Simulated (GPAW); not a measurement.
Runs of GPAW 26.7.0 on TiWC2. Symmetry: R-3m, No. 166, trigonal system. The conventional cell has a = 3.069 Å, b = 3.069 Å, c = 15.167 Å, α = 90.00°, β = 90.00°, γ = 120.00°. Around W (site symmetry -3m) lie 6 C at 2.18 Å. Ti (site symmetry -3m) is surrounded by 6 C at 2.17 Å. C (site symmetry 3m) is surrounded by 3 Ti at 2.17 Å and 3 W at 2.18 Å. The cell comes from a database or a generator and needn't be the stable form of this composition.

```csv
task,level,potentials or basis,k mesh,cutoff (eV),maxiter,convergence,band path,band points,gap on the mesh (eV),pressure (GPa),largest force (eV/Å)
single point,LDA,"the program's PAW data sets (release 1.2.1) made for this functional, pw",8 × 8 × 8,600,120,default,-,-,none,-15.6,0.28
single point,PBEsol,"PAW data sets generated in the run's folder for this functional, pw",10 × 10 × 10,800,150,-,-,-,none,-9.1,(a)
band structure,LDA,"the program's PAW data sets (release 1.2.1) made for this functional, pw",7 × 7 × 7,800,150,-,"GLB1,BZGX,QFP1Z,LP",80,-,-15.7,(b)
band structure,PBEsol,"PAW data sets generated in the run's folder for this functional, pw",7 × 7 × 7,800,150,-,"GLB1,BZGX,QFP1Z,LP",80,-,-9.1,0.19
```

Alike in all rows: no spin polarisation; cell as given; smearing fermi-dirac 0.05 eV.

Task: Fill in the values left out.

Result: (a) 0.11; (b) 0.29.

Caveats: the cutoff is short for stress and forces, so pressures can be off by a GPa or more (some runs); so large a pressure means that the cell lies far from this level's equilibrium, or that cutoff or potentials fall short (some runs).

A k mesh can miss the band edges, and the runs leave out spin-orbit coupling on W.

A gap of «none» marks a metal or a gap under the smearing width.

Not every run made on this cell is shown here.

Wall time of the runs with 4 atoms in the input: LDA single point, 1.7 min; LDA band structure, 4.5 min; PBEsol band structure, 4.8 min; PBEsol single point, 6.6 min. They ran on one thread of Arm Neoverse V2. Each time covers all that its run computed. The hosts were shared with other jobs, which can slow a run.
